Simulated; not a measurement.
**C₄H₁₆N₄Sn: one molecule under many settings**

Aim: run C₄H₁₆N₄Sn under a spread of inputs, and see what each costs and gives.

Method: the settings change from run to run; program: unnamed code, Gaussian basis.

## Step 1: The geometry

The structure was relaxed beforehand with PBE0-D4 in a triple-zeta def2 set. Sn takes a core potential in def2 sets; no spin-orbit term is included.

SMILES `C[NH][Sn]([NH]C)([NH]C)[NH]C`, 25 atoms, charge 0, spin multiplicity 1.

Atoms are counted from 1 here; the program's logs count them from 0.

Bond lengths: C1–N2 1.452 Å, C1–H10 1.094 Å, C1–H11 1.099 Å, C1–H12 1.095 Å, N2–Sn3 2.020 Å, N2–H13 1.010 Å, Sn3–N4 2.016 Å, Sn3–N6 2.022 Å, Sn3–N8 2.003 Å, N4–C5 1.450 Å, N4–H14 1.010 Å, C5–H15 1.095 Å, C5–H16 1.093 Å, C5–H17 1.100 Å, N6–C7 1.452 Å, N6–H18 1.010 Å, C7–H19 1.096 Å, C7–H20 1.099 Å and more. Angles: N2–C1–H10 109.5°, N2–C1–H11 114.8°, N2–C1–H12 110.5°, H10–C1–H11 107.2°, H10–C1–H12 106.7°, H11–C1–H12 107.8°, C1–N2–Sn3 119.4°, C1–N2–H13 111.7°, Sn3–N2–H13 114.5°, N2–Sn3–N4 105.1°, N2–Sn3–N6 112.5°, N2–Sn3–N8 113.9°, N4–Sn3–N6 118.1°, N4–Sn3–N8 105.5°, N6–Sn3–N8 101.8°, Sn3–N4–C5 120.7°, Sn3–N4–H14 113.7°, C5–N4–H14 112.4° and more.

## Step 2: wB97M-V/def2-TZVPD

Set apart from the defaults: unrestricted orbitals, high accuracy.

Contents of in.yaml:

```yaml
crystal:
  periodic: [false, false, false]
  atoms:
    - {symbol: C, position_ang: [-3.055994, 0.911896, -0.690009]}
    - {symbol: N, position_ang: [-1.723196, 0.962159, -1.262704]}
    - {symbol: Sn, position_ang: [-0.158090, 0.266833, -0.192146]}
    - {symbol: N, position_ang: [1.293097, -0.083859, -1.547607]}
    - {symbol: C, position_ang: [2.691102, -0.001019, -1.173306]}
    - {symbol: N, position_ang: [0.280059, 1.446430, 1.391149]}
    - {symbol: C, position_ang: [1.345545, 1.093192, 2.311446]}
    - {symbol: N, position_ang: [-0.500727, -1.496495, 0.695043]}
    - {symbol: C, position_ang: [-0.681893, -2.706399, -0.081735]}
    - {symbol: H, position_ang: [-3.211010, -0.059405, -0.211905]}
    - {symbol: H, position_ang: [-3.262170, 1.682339, 0.065960]}
    - {symbol: H, position_ang: [-3.814972, 1.001530, -1.474880]}
    - {symbol: H, position_ang: [-1.552239, 1.839799, -1.733089]}
    - {symbol: H, position_ang: [1.111077, 0.327344, -2.451757]}
    - {symbol: H, position_ang: [3.320974, -0.462123, -1.941619]}
    - {symbol: H, position_ang: [2.860414, -0.564346, -0.251521]}
    - {symbol: H, position_ang: [3.066694, 1.018979, -1.005213]}
    - {symbol: H, position_ang: [0.267115, 2.435944, 1.189179]}
    - {symbol: H, position_ang: [1.194056, 1.578084, 3.282732]}
    - {symbol: H, position_ang: [2.355017, 1.354471, 1.963544]}
    - {symbol: H, position_ang: [1.331308, 0.014871, 2.488235]}
    - {symbol: H, position_ang: [-1.097978, -1.455981, 1.507347]}
    - {symbol: H, position_ang: [-1.698693, -2.845183, -0.475219]}
    - {symbol: H, position_ang: [-0.001012, -2.692472, -0.936268]}
    - {symbol: H, position_ang: [-0.431484, -3.590891, 0.514743]}
basis:
  gaussian: {orbitals: def2-TZVPD}
magnetization: {spin_polarized: true, initial_magnetization: 0}
hamiltonian: {xc: {name: wB97M-V}}
accuracy: high
output: {forces: true}
```

Run with:

```
dft run in.yaml --threads 4 --pin off --events-out ev --progress --plain --max-ram 46080MiB --backend cuda --devices 0, --max-vram 37GiB
```

The log of the run, shortened:

```text
Functional definition: wB97M-V
  name "wB97M-V"
  cite "Mardirossian & Head-Gordon, J. Chem. Phys. 144, 214110 (2016) doi:10.1063/1.4952647"
  cite "Becke, J. Chem. Phys. 107, 8554 (1997) doi:10.1063/1.475007"
  cite "Vydrov & Van Voorhis, J. Chem. Phys. 133, 244103 (2010) doi:10.1063/1.3521275"
  # Of w^i u^j: cxij and so on, Table III.
[...]
  gx(w, u) = 1 - cx + cx01*u + cx10*w
  gss(w, u) = css00 + css04*u^4 + css10*w + css20*w^2 + css43*w^4*u^3
  gos(w, u) = cos00 + cos10*w + (cos20 + cos21*u)*w^2 + (cos60 + cos61*u)*w^6
[...]
      + integral(e_c_pw_mod_opposite_spin*gos(b97_w_opposite, b97_u_opposite)) + vv10(b, c)
8586 factors; integrals over basis functions are off by at most 4.3e-8 eV
1101 factors; integrals over basis functions are off by at most 3.3e-9 eV
[...]
mean field -16198.13175682 eV, -595.2703625751 hartree, gradient 4.1e-8 eV, S^2 0.000000; 0 other end points of the search recorded, 0 dependent functions left out
[...]
reference -16198.13176613 eV, -595.2703629171 hartree; 45, 45 occupied and 451, 451 virtual orbitals, 8586 factors
Total energy: -16198.13176613 eV, -595.2703629171 hartree
Atom 0 at    -3.055994     0.911896    -0.690009 Å, force    -0.316464    -0.019292     0.101072 eV/Å
Atom 1 at    -1.723196     0.962159    -1.262704 Å, force     0.272762     0.042379    -0.037159 eV/Å
Atom 2 at    -0.158090     0.266833    -0.192146 Å, force     0.009351    -0.041107     0.003564 eV/Å
[...]
Atom 9 at    -3.211010    -0.059405    -0.211905 Å, force     0.002411     0.038305    -0.020788 eV/Å
Atom 10 at    -3.262170     1.682339     0.065960 Å, force     0.032098    -0.047319    -0.054070 eV/Å
Atom 11 at    -3.814972     1.001530    -1.474880 Å, force     0.046043    -0.006406     0.061159 eV/Å
Atom 12 at    -1.552239     1.839799    -1.733089 Å, force    -0.006237    -0.000777    -0.028268 eV/Å
Atom 13 at     1.111077     0.327344    -2.451757 Å, force     0.003167    -0.011038    -0.026897 eV/Å
Atom 14 at     3.320974    -0.462123    -1.941619 Å, force    -0.031907     0.033633     0.057663 eV/Å
Atom 15 at     2.860414    -0.564346    -0.251521 Å, force    -0.010589     0.021153    -0.029400 eV/Å
Atom 16 at     3.066694     1.018979    -1.005213 Å, force    -0.042845    -0.059903    -0.012873 eV/Å
Atom 17 at     0.267115     2.435944     1.189179 Å, force    -0.012611     0.021820     0.020566 eV/Å
Atom 18 at     1.194056     1.578084     3.282732 Å, force     0.017975    -0.037920    -0.066499 eV/Å
Atom 19 at     2.355017     1.354471     1.963544 Å, force    -0.074455    -0.011236     0.007020 eV/Å
Atom 20 at     1.331308     0.014871     2.488235 Å, force     0.002912     0.049710    -0.006629 eV/Å
Atom 21 at    -1.097978    -1.455981     1.507347 Å, force    -0.001485    -0.010391     0.028804 eV/Å
Atom 22 at    -1.698693    -2.845183    -0.475219 Å, force     0.061390     0.022432     0.031618 eV/Å
Atom 23 at    -0.001012    -2.692472    -0.936268 Å, force    -0.033717    -0.005513     0.039981 eV/Å
Atom 24 at    -0.431484    -3.590891     0.514743 Å, force    -0.020661     0.054150    -0.047760 eV/Å
Dipole moment:     0.007892     0.329563    -0.036212 e Å
```

Run time: 38 s. Hardware: 1 × H100 (card shared with other runs) with 4 threads of AMD EPYC 7R13, shared host; peak host memory 3.5 GiB.

Largest force 0.339 eV/Å, dipole 1.59 D, ⟨S²⟩ 0.000.

## Step 3: CAM-B3LYP/def2-mTZVP

This run has density fitting with def2-universal-jkfit, D3(BJ) dispersion, the search for lower states set to off.

Edit in.yaml of step 2 so:

```diff
@@ -29,6 +29,5 @@
 basis:
-  gaussian: {orbitals: def2-TZVPD}
-magnetization: {spin_polarized: true, initial_magnetization: 0}
-hamiltonian: {xc: {name: wB97M-V}}
-accuracy: high
+  gaussian: {orbitals: def2-mTZVP, fitting: {mean_field: def2-universal-jkfit}}
+hamiltonian: {xc: {name: CAM-B3LYP}, dispersion: d3bj}
+scf: {lower_state_search: off}
 output: {forces: true}
```

Run with:

```
dft run in.yaml --threads 4 --pin off --events-out ev --progress --plain --max-ram 46080MiB --backend cpu
```

The log of the run, shortened:

```text
Functional definition: CAM-B3LYP
  name "CAM-B3LYP"
  cite "Yanai, Tew & Handy, Chem. Phys. Lett. 393, 51 (2004) doi:10.1016/j.cplett.2004.06.011"
  cite "Iikura, Tsuneda, Yanai & Hirao, J. Chem. Phys. 115, 3540 (2001) doi:10.1063/1.1383587"
  cite "Becke, Phys. Rev. A 38, 3098 (1988) doi:10.1103/PhysRevA.38.3098"
  cite "Lee, Yang & Parr, Phys. Rev. B 37, 785 (1988) doi:10.1103/PhysRevB.37.785"
  cite "Vosko, Wilk & Nusair, Can. J. Phys. 58, 1200 (1980) doi:10.1139/p80-159"
[...]
  # Exact exchange under (alpha + beta erf(omega r))/r, Becke's under what is left of 1/r.
[...]
1114 factors; integrals over basis functions are off by at most 4.3e-1 eV
1114 factors; integrals over basis functions are off by at most 4.0e-7 eV
[...]
Atom 17 at     0.267115     2.435944     1.189179 Å, force    -0.009887     0.105410     0.032183 eV/Å
Atom 18 at     1.194056     1.578084     3.282732 Å, force     0.015789    -0.044923    -0.082452 eV/Å
Atom 19 at     2.355017     1.354471     1.963544 Å, force    -0.079186    -0.014661     0.014877 eV/Å
Atom 20 at     1.331308     0.014871     2.488235 Å, force     0.008544     0.097227    -0.002518 eV/Å
Atom 21 at    -1.097978    -1.455981     1.507347 Å, force    -0.038537    -0.029952     0.097580 eV/Å
Atom 22 at    -1.698693    -2.845183    -0.475219 Å, force     0.069905     0.018952     0.033216 eV/Å
Atom 23 at    -0.001012    -2.692472    -0.936268 Å, force    -0.060642    -0.014658     0.075448 eV/Å
Atom 24 at    -0.431484    -3.590891     0.514743 Å, force    -0.020396     0.070381    -0.051353 eV/Å
Dipole moment:     0.011582     0.367158    -0.038945 e Å
Checks for a lower state left out: stability, starts, cluster_reference, orbital_swaps, neighbouring_geometries, increment
```

Run time: 4.6 s. Hardware: 4 threads of AMD EPYC 7R13, shared host.

Largest force 0.266 eV/Å, dipole 1.77 D.

## Step 4: RPBE/def2-mTZVPP

Edit in.yaml of step 3 so:

```diff
@@ -29,5 +29,3 @@
 basis:
-  gaussian: {orbitals: def2-mTZVP, fitting: {mean_field: def2-universal-jkfit}}
-hamiltonian: {xc: {name: CAM-B3LYP}, dispersion: d3bj}
-scf: {lower_state_search: off}
-output: {forces: true}
+  gaussian: {orbitals: def2-mTZVPP}
+hamiltonian: {xc: {name: RPBE}}
```

Run with:

```
dft run in.yaml --threads 4 --pin off --events-out ev --progress --plain --max-ram 46080MiB --backend cuda --devices 0, --max-vram 37GiB
```

The log of the run:

```text
Functional definition: RPBE
  name "RPBE"
  cite "Hammer, Hansen & Nørskov, Phys. Rev. B 59, 7413 (1999) doi:10.1103/PhysRevB.59.7413"
  cite "Perdew, Burke & Ernzerhof, Phys. Rev. Lett. 77, 3865 (1996) doi:10.1103/PhysRevLett.77.3865"
  parameter kappa = 0.804
  parameter beta = 0.06672455060314922
  exchange = rpbe_x(kappa = kappa, mu = beta*pi^2/3)
  correlation = pbe_c(beta = beta)
2657 factors; their error is unknown
mean field evaluation 1: about -16166.1712 eV, gradient 1.4e2 eV
mean field evaluation 2: about -16034.7455 eV, gradient 2.5e2 eV
mean field evaluation 4: about -16203.2804 eV, gradient 3.1e1 eV
mean field evaluation 8: about -16205.3428 eV, gradient 3.4e-1 eV
mean field evaluation 16: about -16205.2830 eV, gradient 5.8e-3 eV
mean field -16205.28304476 eV, -595.5331675597 hartree, gradient 4.0e-5 eV, S^2 0.000000; 0 other end points of the search recorded, 0 dependent functions left out
reference -16205.28310607 eV, -595.5331698126 hartree; 45, 45 occupied and 243, 243 virtual orbitals, 2657 factors
Total energy: -16205.28310607 eV, -595.5331698126 hartree
```

It took 1.8 s on 1 × H100 (card shared with other runs) with 4 threads of AMD EPYC 7R13, shared host.

## Step 5: B97/def2-mTZVP

This run has atoms shaken by 0.15 Å.

Contents of in.yaml:

```yaml
crystal:
  periodic: [false, false, false]
  atoms:
    - {symbol: C, position_ang: [-3.186528, 1.033349, -0.712425]}
    - {symbol: N, position_ang: [-1.850637, 1.078012, -1.267855]}
    - {symbol: Sn, position_ang: [0.004645, -0.045449, -0.059446]}
    - {symbol: N, position_ang: [1.534443, -0.086247, -1.461764]}
    - {symbol: C, position_ang: [2.553560, 0.052394, -1.147653]}
    - {symbol: N, position_ang: [0.008905, 1.570323, 1.379982]}
    - {symbol: C, position_ang: [1.192646, 1.155700, 2.355181]}
    - {symbol: N, position_ang: [-0.568583, -1.417937, 0.606132]}
    - {symbol: C, position_ang: [-0.797908, -2.975740, -0.192077]}
    - {symbol: H, position_ang: [-3.043891, 0.053182, -0.139191]}
    - {symbol: H, position_ang: [-3.263027, 1.971594, -0.152748]}
    - {symbol: H, position_ang: [-4.206210, 1.282214, -1.585550]}
    - {symbol: H, position_ang: [-1.604226, 1.829919, -1.625239]}
    - {symbol: H, position_ang: [1.331601, 0.560216, -2.471521]}
    - {symbol: H, position_ang: [3.522500, -0.728110, -1.897628]}
    - {symbol: H, position_ang: [2.893400, -0.498230, -0.110106]}
    - {symbol: H, position_ang: [3.216576, 1.282425, -1.064118]}
    - {symbol: H, position_ang: [0.463529, 2.209140, 1.093508]}
    - {symbol: H, position_ang: [1.038447, 1.483361, 3.330815]}
    - {symbol: H, position_ang: [2.363005, 1.361530, 1.724116]}
    - {symbol: H, position_ang: [1.356351, 0.155807, 2.538692]}
    - {symbol: H, position_ang: [-0.725928, -1.380209, 1.508345]}
    - {symbol: H, position_ang: [-1.644885, -2.711215, -0.519237]}
    - {symbol: H, position_ang: [0.130376, -2.569899, -1.021659]}
    - {symbol: H, position_ang: [-0.570353, -3.458432, 0.400546]}
basis:
  gaussian: {orbitals: def2-mTZVP}
hamiltonian: {xc: {name: B97}}
```

Run with:

```
dft run in.yaml --threads 4 --pin off --events-out ev --progress --plain --max-ram 46080MiB --backend cpu
```

The log of the run, shortened:

```text
Functional definition: B97
  name "B97"
  cite "Becke, J. Chem. Phys. 107, 8554 (1997) doi:10.1063/1.475007"
[...]
      + integral(e_c_pw_opposite_spin*poly(b97_u_opposite, cos0, cos1, cos2))
2383 factors; their error is unknown
[...]
mean field -16179.54660720 eV, -594.5873709239 hartree, gradient 5.1e-5 eV, S^2 0.000000; 0 other end points of the search recorded, 0 dependent functions left out
reference -16179.54664996 eV, -594.5873724956 hartree; 45, 45 occupied and 191, 191 virtual orbitals, 2383 factors
Total energy: -16179.54664996 eV, -594.5873724956 hartree
```

Run time: 10 s. Hardware: 4 threads of AMD EPYC 7R13, shared host.

## Step 6: SVWN5/def2-SVPD

Contents of in.yaml:

```yaml
crystal:
  periodic: [false, false, false]
  atoms:
    - {symbol: C, position_ang: [-3.055994, 0.911896, -0.690009]}
    - {symbol: N, position_ang: [-1.723196, 0.962159, -1.262704]}
    - {symbol: Sn, position_ang: [-0.158090, 0.266833, -0.192146]}
    - {symbol: N, position_ang: [1.293097, -0.083859, -1.547607]}
    - {symbol: C, position_ang: [2.691102, -0.001019, -1.173306]}
    - {symbol: N, position_ang: [0.280059, 1.446430, 1.391149]}
    - {symbol: C, position_ang: [1.345545, 1.093192, 2.311446]}
    - {symbol: N, position_ang: [-0.500727, -1.496495, 0.695043]}
    - {symbol: C, position_ang: [-0.681893, -2.706399, -0.081735]}
    - {symbol: H, position_ang: [-3.211010, -0.059405, -0.211905]}
    - {symbol: H, position_ang: [-3.262170, 1.682339, 0.065960]}
    - {symbol: H, position_ang: [-3.814972, 1.001530, -1.474880]}
    - {symbol: H, position_ang: [-1.552239, 1.839799, -1.733089]}
    - {symbol: H, position_ang: [1.111077, 0.327344, -2.451757]}
    - {symbol: H, position_ang: [3.320974, -0.462123, -1.941619]}
    - {symbol: H, position_ang: [2.860414, -0.564346, -0.251521]}
    - {symbol: H, position_ang: [3.066694, 1.018979, -1.005213]}
    - {symbol: H, position_ang: [0.267115, 2.435944, 1.189179]}
    - {symbol: H, position_ang: [1.194056, 1.578084, 3.282732]}
    - {symbol: H, position_ang: [2.355017, 1.354471, 1.963544]}
    - {symbol: H, position_ang: [1.331308, 0.014871, 2.488235]}
    - {symbol: H, position_ang: [-1.097978, -1.455981, 1.507347]}
    - {symbol: H, position_ang: [-1.698693, -2.845183, -0.475219]}
    - {symbol: H, position_ang: [-0.001012, -2.692472, -0.936268]}
    - {symbol: H, position_ang: [-0.431484, -3.590891, 0.514743]}
basis:
  gaussian: {orbitals: def2-SVPD}
hamiltonian: {xc: {name: SVWN5}}
```

Run with:

```
dft run in.yaml --threads 4 --pin off --events-out ev --progress --plain --max-ram 46080MiB --backend cuda --devices 0, --max-vram 37GiB
```

The log of the run:

```text
Functional definition: SVWN5
  name "SVWN5"
  cite "Dirac, Proc. Camb. Phil. Soc. 26, 376 (1930) doi:10.1017/S0305004100016108"
  cite "Slater, Phys. Rev. 81, 385 (1951) doi:10.1103/PhysRev.81.385"
  cite "Vosko, Wilk & Nusair, Can. J. Phys. 58, 1200 (1980) doi:10.1139/p80-159"
  exchange = slater_x
  correlation = vwn5_c
2753 factors; their error is unknown
mean field evaluation 1: about -16057.5386 eV, gradient 1.3e2 eV
mean field evaluation 2: about -15927.1671 eV, gradient 2.5e2 eV
mean field evaluation 4: about -16092.5901 eV, gradient 2.8e1 eV
mean field evaluation 8: about -16094.3091 eV, gradient 5.1e-1 eV
mean field evaluation 16: about -16094.1771 eV, gradient 1.0e-2 eV
mean field -16094.17713931 eV, -591.4501008445 hartree, gradient 2.0e-5 eV, S^2 0.000000; 0 other end points of the search recorded, 0 dependent functions left out
reference -16094.17720210 eV, -591.4501031520 hartree; 45, 45 occupied and 275, 275 virtual orbitals, 2753 factors
Total energy: -16094.17720210 eV, -591.4501031520 hartree
```

It took 2.6 s on 1 × H100 (card shared with other runs) with 4 threads of AMD EPYC 7R13, shared host.

## Step 7: r2SCAN/x2c-TZVPPall

Set apart from the defaults: D4 dispersion.

Edit in.yaml of step 6 so:

```diff
@@ -29,3 +29,3 @@
 basis:
-  gaussian: {orbitals: def2-SVPD}
-hamiltonian: {xc: {name: SVWN5}}
+  gaussian: {orbitals: x2c-TZVPPall}
+hamiltonian: {xc: {name: r2SCAN}, dispersion: d4}
```

Launched as before.

The log of the run:

```text
Functional definition: r2SCAN
  name "r2SCAN"
  cite "Furness, Kaplan, Ning, Perdew & Sun, J. Phys. Chem. Lett. 11, 8208 (2020) doi:10.1021/acs.jpclett.0c02405"
  cite "Furness, Kaplan, Ning, Perdew & Sun, J. Phys. Chem. Lett. 11, 9248 (2020) doi:10.1021/acs.jpclett.0c03077"
  parent r2scan
  parameter k0 = 0.174
  parameter k1 = 0.065
  parameter a1 = 4.9479
  exchange = r2scan_x(k0 = k0, k1 = k1, a1 = a1)
  correlation = r2scan_c
2852 factors; their error is unknown
mean field evaluation 1: about -178411.1142 eV, gradient 1.3e2 eV
mean field evaluation 2: about -178345.5825 eV, gradient 2.1e2 eV
mean field evaluation 4: about -178447.0564 eV, gradient 1.5e1 eV
mean field evaluation 8: about -178447.5239 eV, gradient 4.7e-1 eV
mean field evaluation 16: about -178447.4815 eV, gradient 1.9e-2 eV
mean field -178447.48146163 eV, -6557.8239876676 hartree, gradient 2.6e-5 eV, S^2 0.000000; 0 other end points of the search recorded, 0 dependent functions left out
reference -178447.48148054 eV, -6557.8239883628 hartree; 59, 59 occupied and 473, 473 virtual orbitals, 2852 factors
Total energy: -178447.66556994 eV, -6557.8307535234 hartree
Relativity: scalar
```

Run time: 4.2 s. Hardware: 1 × H100 (card shared with other runs) with 4 threads of AMD EPYC 7R13, shared host.

## Step 8: r2SCAN50/x2c-TZVPPall

This run has D3(BJ) dispersion.

Edit in.yaml of step 7 so:

```diff
@@ -30,2 +30,2 @@
   gaussian: {orbitals: x2c-TZVPPall}
-hamiltonian: {xc: {name: r2SCAN}, dispersion: d4}
+hamiltonian: {xc: {name: r2SCAN50}, dispersion: d3bj}
```

The command is unchanged.

The log of the run, shortened:

```text
Warning: the engine holds no damping parameters fitted to this dispersion correction and functional, so the run takes those fitted to r2scan50 beside the three-body term, which d3bj leaves out (hamiltonian.dispersion, under Limitations)
Functional definition: r2SCAN50
  name "r2SCAN50"
  cite "Bursch, Neugebauer, Ehlert & Grimme, J. Chem. Phys. 156, 134105 (2022) doi:10.1063/5.0086040"
  cite "Furness, Kaplan, Ning, Perdew & Sun, J. Phys. Chem. Lett. 11, 8208 (2020) doi:10.1021/acs.jpclett.0c02405"
  cite "Furness, Kaplan, Ning, Perdew & Sun, J. Phys. Chem. Lett. 11, 9248 (2020) doi:10.1021/acs.jpclett.0c03077"
  parent r2scan
[...]
3232 factors; their error is unknown
[...]
mean field -178444.03955689 eV, -6557.6975000015 hartree, gradient 1.4e-5 eV, S^2 0.000000; 0 other end points of the search recorded, 0 dependent functions left out
reference -178444.03956811 eV, -6557.6975004140 hartree; 59, 59 occupied and 473, 473 virtual orbitals, 3232 factors
Total energy: -178444.29956175 eV, -6557.7070550038 hartree
Relativity: scalar
```

Wall time 4.2 s (1 × H100 (card shared with other runs) with 4 threads of AMD EPYC 7R13, shared host).

(Continued in part 2 of 2.)
